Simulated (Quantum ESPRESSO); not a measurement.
**TaTiCN under changes of volume**

One of the cells (10.533 Å³/atom); the others are scaled copies at fixed shape and fractional positions:

```xyz
4
Lattice="1.5466 0.8929 5.0848 -1.5466 0.8929 5.0848 0.0000 -1.7858 5.0848" Properties=species:S:1:pos:R:3 pbc="T T T"
Ta    0.0000    0.0000   11.3941
Ti    0.0000    0.0000    3.8806
N     0.0000    0.0000    7.6380
C     0.0000    0.0000   15.2231
```

The cell comes from a database or a generator and needn't be the stable form of this composition.

| Quantity | Value |
| --- | --- |
| Program | Quantum ESPRESSO 7.5 |
| Functional | LDA |
| Potentials or basis | GBRV 1.5 LDA |
| Cutoff | 762 eV |
| Density cutoff | 6095 eV |
| k mesh | 10 × 10 × 10 |
| Occupations | fermi-dirac, width 0.05 eV |
| Spin | no spin polarisation |

| volume (Å³/atom) | energy over the lowest point (meV/atom) | pressure (GPa) |
| --- | --- | --- |
| 9.901 | ? | ? |
| 10.112 | 0.00 | -2.7 |
| 10.322 | 7.68 | -9.1 |
| 10.533 | 23.29 | -14.8 |
| 10.744 | 46.00 | -19.9 |
| 10.954 | 75.07 | -24.4 |
| 11.165 | 109.84 | -28.5 |

**Question.** What does the run at 9.901 Å³/atom give?

**Answer.** Energy over the lowest point 1.16 meV/atom; pressure 4.4 GPa.

Worked out: A Birch-Murnaghan fit of order 3 (a polynomial in V^(-2/3)) to the other rows has its minimum at 10.03 Å³/atom, just outside them, with B0 = V·E''(V) = 334 GPa and B' = 4.3 at fixed shape and positions, which overstates the stiffness. It gives 1.18 meV/atom at 9.901 Å³/atom, against the run's 1.16, and -dE/dV = 4.5 GPa, against 4.4.

Energies are extrapolated to zero smearing.

Cost: 7 timed runs behind this (LDA single point; inputs of 4 atoms) took 99 s to 2.5 min of wall time each (median 2.3 min), on 2 MPI ranks of Arm Neoverse V2. Launch command: `OMP_NUM_THREADS=1 mpirun -n 2 pw.x -nk 2 -in pw.in > pw.out`. The hosts were shared with other jobs, which can slow a run.
